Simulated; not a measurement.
# GeH₂F+ (triplet): one geometry, many settings

What do other methods and options give for GeH₂F+ (triplet) at this geometry, and how long do they take?

Computed with an electronic-structure code, Gaussian basis. Level: the settings change from run to run.

30 further runs of the same task are left out: 16 for a known fault of the program, 5 that didn't finish, 9 set aside as unsound or not needed.

### 1 The system

The geometry is a PBE0/def2-TZVP stationary point (not a proven minimum) of the parent state, kept for this charge and spin. No spin-orbit coupling is included. The filled d shell of Ge may be among the frozen orbitals whatever the setting's name suggests; the logs give the count.

4 atoms, charge 1, spin multiplicity 3.

Atoms are counted from 1 here; the program's logs count them from 0.

Bond lengths: Ge1–F2 1.745 Å, Ge1–H3 1.549 Å, Ge1–H4 1.549 Å. Angles: F2–Ge1–H3 105.4°, F2–Ge1–H4 105.4°, H3–Ge1–H4 113.3°.

### 2 CASSCF(4,6)/6-31G*

in.yaml reads:

```yaml
crystal:
  periodic: [false, false, false]
  atoms:
    - {symbol: Ge, position_ang: [-0.034065, 0.000000, 0.343866]}
    - {symbol: F, position_ang: [0.057140, -0.000001, -1.399029]}
    - {symbol: H, position_ang: [0.688990, -1.294147, 0.794154]}
    - {symbol: H, position_ang: [0.688989, 1.294148, 0.794153]}
basis:
  gaussian: {orbitals: "6-31G*"}
total_charge: 1
magnetization: {spin_polarized: false, initial_magnetization: 2}
correlation: {active_space: {window: {electrons: 4, orbitals: 6}, states: [{multiplicity: 3, weights: [1, 1, 1, 1]}]}}
scf: {lower_state_search: off}
```

Launch:

```
$ dft run in.yaml --threads 1 --pin off --events-out ev --progress --plain --max-ram 2393MiB
```

Standard output:

```text
Functional definition: HF
  name "HF"
  cite "Fock, Z. Phys. 61, 126 (1930) doi:10.1007/BF01340294"
  parent pbe
  exchange = exact_x
  correlation = 0
these checks for a lower state are left out or cut short: stability, starts, cluster_reference, orbital_swaps, neighbouring_geometries, increment
909 factors; integrals over basis functions are off by at most 1.4e-7 eV
mean field evaluation 1: about -59182.7138 eV, gradient 6.3e1 eV
mean field evaluation 2: about -59182.7322 eV, gradient 6.3e1 eV
mean field evaluation 4: about -59189.3217 eV, gradient 2.5e1 eV
mean field evaluation 8: about -59190.7001 eV, gradient 5.8e-1 eV
mean field -59190.70278918 eV, -2175.2182066031 hartree, gradient 2.2e-6 eV, S^2 2.000000; 0 other end points of the search recorded, 0 dependent functions left out
reference -59190.70278918 eV, -2175.2182066031 hartree; 22, 20 occupied and 32, 34 virtual orbitals, 909 factors
state -59191.55506921 eV, -2175.2495273165 hartree
state -59188.49594360 eV, -2175.1371065238 hartree
state -59185.59950344 eV, -2175.0306643113 hartree
state -59184.84171518 eV, -2175.0028161063 hartree
Total energy: -59187.62305786 eV, -2175.1050285645 hartree
Checks for a lower state left out: stability, starts, cluster_reference, orbital_swaps, neighbouring_geometries, increment
```

It took 1.2 s on 1 thread of Arm Neoverse V2, shared host.

From the report: 225 determinants; active occupations (of the averaged states) 1.70, 1.22, 0.54, 0.26, 0.25, 0.03.

### 3 CASSCF(2,8)/cc-pVDZ

Edit in.yaml of step 2 so:

```diff
@@ -8,6 +8,5 @@
 basis:
-  gaussian: {orbitals: "6-31G*"}
+  gaussian: {orbitals: cc-pVDZ}
 total_charge: 1
 magnetization: {spin_polarized: false, initial_magnetization: 2}
-correlation: {active_space: {window: {electrons: 4, orbitals: 6}, states: [{multiplicity: 3, weights: [1, 1, 1, 1]}]}}
-scf: {lower_state_search: off}
+correlation: {active_space: {window: {electrons: 2, orbitals: 8}}}
```

Launched as before.

Standard output (excerpt; [...] marks lines left out):

```text
Functional definition: HF
  name "HF"
  cite "Fock, Z. Phys. 61, 126 (1930) doi:10.1007/BF01340294"
  parent pbe
[...]
542 factors; integrals over basis functions are off by at most 9.2e-4 eV
[...]
mean field -59197.86590335 eV, -2175.4814461934 hartree, gradient 2.8e-6 eV, S^2 2.000000; 13 other end points of the search recorded, 0 dependent functions left out
reference -59197.86590335 eV, -2175.4814461934 hartree; 22, 20 occupied and 29, 31 virtual orbitals, 542 factors
state -59197.92995989 eV, -2175.4838002277 hartree
Total energy: -59197.92995989 eV, -2175.4838002277 hartree
```

Wall time 34 s (1 thread of Arm Neoverse V2, shared host).

From the report: 64 determinants; active occupations 1.00, 1.00, 0.00, 0.00, 0.00, 0.00, 0.00, 0.00.

### 4 CCSD on UHF/cc-pVDZ

Edit in.yaml of step 3 so:

```diff
@@ -8,5 +8,6 @@
 basis:
-  gaussian: {orbitals: cc-pVDZ}
+  gaussian: {orbitals: cc-pVDZ, point_charges: [{charge: -1.00, position_ang: [4.395, -0.806, 0.371]}]}
 total_charge: 1
-magnetization: {spin_polarized: false, initial_magnetization: 2}
-correlation: {active_space: {window: {electrons: 2, orbitals: 8}}}
+magnetization: {spin_polarized: true, initial_magnetization: 2}
+correlation: {method: ccsd, electrons: valence}
+accuracy: high
```

The command is unchanged.

Standard output (excerpt; [...] marks lines left out):

```text
Functional definition: HF
  name "HF"
  cite "Fock, Z. Phys. 61, 126 (1930) doi:10.1007/BF01340294"
  parent pbe
[...]
1050 factors; integrals over basis functions are off by at most 4.4e-9 eV
[...]
mean field -59201.69363613 eV, -2175.6221127786 hartree, gradient 4.1e-8 eV, S^2 2.048177; 11 other end points of the search recorded, 0 dependent functions left out
determinant -59201.69363613 eV, -2175.6221127786 hartree, with singles and doubles -59209.67548897 eV, -2175.9154404602 hartree
determinant -59201.23029088 eV, -2175.6050851548 hartree, with singles and doubles -59209.48898694 eV, -2175.9085866369 hartree
determinant -59201.19960738 eV, -2175.6039575568 hartree, with singles and doubles -59209.61115110 eV, -2175.9130760872 hartree
determinant -59200.82384193 eV, -2175.5901484314 hartree, with singles and doubles -59207.75782097 eV, -2175.8449674610 hartree
determinant -59199.92370207 eV, -2175.5570689014 hartree, with singles and doubles -59207.37225727 eV, -2175.8307982562 hartree
determinant -59201.69363613 eV, -2175.6221127786 hartree, with singles and doubles -59209.69262870 eV, -2175.9160703335 hartree
determinant -59201.23029088 eV, -2175.6050851548 hartree, with singles and doubles -59209.60675742 eV, -2175.9129146221 hartree
determinant -59201.19960738 eV, -2175.6039575568 hartree, with singles and doubles -59209.64343743 eV, -2175.9142625879 hartree
10 core orbitals not correlated: weight in the atoms' cores, before any rotation towards them, 1.000 or more for the frozen orbitals, at most 0.000 for the correlated occupied ones
reference -59201.69363613 eV, -2175.6221127786 hartree; 12, 10 occupied and 29, 31 virtual orbitals, 1050 factors
second order -7.49379958 eV of doubles, -0.00000000 eV of singles
cycle   1  -7.99899204 eV  change    5.2e-7 eV  update   1.6e-6
[...]
cycle  14  -7.99899038 eV  change   -2.5e-9 eV  update   2.4e-9
Total energy: -59209.69262651 eV, -2175.9160702530 hartree
```

It took 25 s on 1 thread of Arm Neoverse V2, shared host.

From the report: ⟨S²⟩ of the determinant 2.048 (pure triplet: 2.00); correlation -7.9990 eV; T1 0.034; largest double amplitude 0.07.

### 5 CCSDT(Q) on UHF/6-31G

Edit in.yaml of step 4 so:

```diff
@@ -8,6 +8,6 @@
 basis:
-  gaussian: {orbitals: cc-pVDZ, point_charges: [{charge: -1.00, position_ang: [4.395, -0.806, 0.371]}]}
+  gaussian: {orbitals: 6-31G, point_charges: [{charge: -0.50, position_ang: [5.449, 0.376, -0.428]}]}
 total_charge: 1
 magnetization: {spin_polarized: true, initial_magnetization: 2}
-correlation: {method: ccsd, electrons: valence}
-accuracy: high
+correlation: {method: ccsdt_q, electrons: outside_noble_gas}
+output: {forces: true}
```

Same command.

Standard output (excerpt; [...] marks lines left out):

```text
Functional definition: HF
  name "HF"
  cite "Fock, Z. Phys. 61, 126 (1930) doi:10.1007/BF01340294"
  parent pbe
[...]
724 factors; integrals over basis functions are off by at most 5.7e-8 eV
[...]
mean field -59190.14969382 eV, -2175.1978807234 hartree, gradient 1.4e-6 eV, S^2 2.013022; 17 other end points of the search recorded, 0 dependent functions left out
determinant -59190.14969382 eV, -2175.1978807234 hartree, with singles and doubles -59194.96280141 eV, -2175.3747591650 hartree
determinant -59190.12010621 eV, -2175.1967933989 hartree, with singles and doubles -59195.14082348 eV, -2175.3813013553 hartree
determinant -59189.90516392 eV, -2175.1888944152 hartree, with singles and doubles -59195.13778244 eV, -2175.3811895990 hartree
determinant -59189.79348513 eV, -2175.1847902955 hartree, with singles and doubles -59193.55706604 eV, -2175.3230993428 hartree
[...]
15 core orbitals not correlated: weight in the atoms' cores, before any rotation towards them, 0.964 or more for the frozen orbitals, at most 0.041 for the correlated occupied ones
reference -59190.12010621 eV, -2175.1967933989 hartree; 7, 5 occupied and 20, 22 virtual orbitals, 724 factors
second order -4.69951046 eV of doubles, -0.00000000 eV of singles
cycle   1  -4.57365678 eV  change    1.3e-1 eV  update   1.3e-1
[...]
cycle  23  -5.22944046 eV  change   -8.3e-8 eV  update   7.4e-7
perturbative correction -0.02661862 eV, -0.0009782162 hartree
[...]
Total energy: -59195.37616529 eV, -2175.3899500075 hartree
Atom 0 at    -0.034065     0.000000     0.343866 Å, force    -3.304635    -0.004250    -0.350645 eV/Å
Atom 1 at     0.057140    -0.000001    -1.399029 Å, force     0.298409     0.000165    -0.975433 eV/Å
Atom 2 at     0.688990    -1.294147     0.794154 Å, force     1.618747    -1.276314     0.635161 eV/Å
Atom 3 at     0.688989     1.294148     0.794153 Å, force     1.633554     1.296434     0.635360 eV/Å
Dipole moment:     0.265846     0.005426     0.747454 e Å
```

Wall time 77 s (1 thread of Arm Neoverse V2, shared host); peak memory 0.92 GiB.

From the report: ⟨S²⟩ of the determinant 2.048 (pure triplet: 2.00); correlation -5.2561 eV; T1 0.057; largest double amplitude 0.07.

### 6 All runs side by side

```csv
level,correlated,functions,energy (eV),time
"CASSCF(4,6)/6-31G* (mean of several states)",,54,-59187.6231,1.2 s
"CASSCF(2,8)/cc-pVDZ",,51,-59197.9300,34 s
CCSD on UHF/cc-pVDZ (beside a point charge),valence,51,-59209.6926,25 s
CCSDT(Q) on UHF/6-31G (beside a point charge),outside noble gas,42,-59195.3762,77 s
```

### 7 Outcome

| quantity | value |
| --- | --- |
| runs | 4 |
| quickest | CASSCF(4,6)/6-31G* (mean of several states), 1.2 s |
| slowest | CCSDT(Q) on UHF/6-31G (beside a point charge), 77 s |

What this shows: Total energies in different bases, with other cores or another treatment of relativity can't be set against each other. CCSDT(Q) on UHF/6-31G (beside a point charge) took 63 times as long as CASSCF(4,6)/6-31G* (mean of several states); the jobs differ in more than the method.
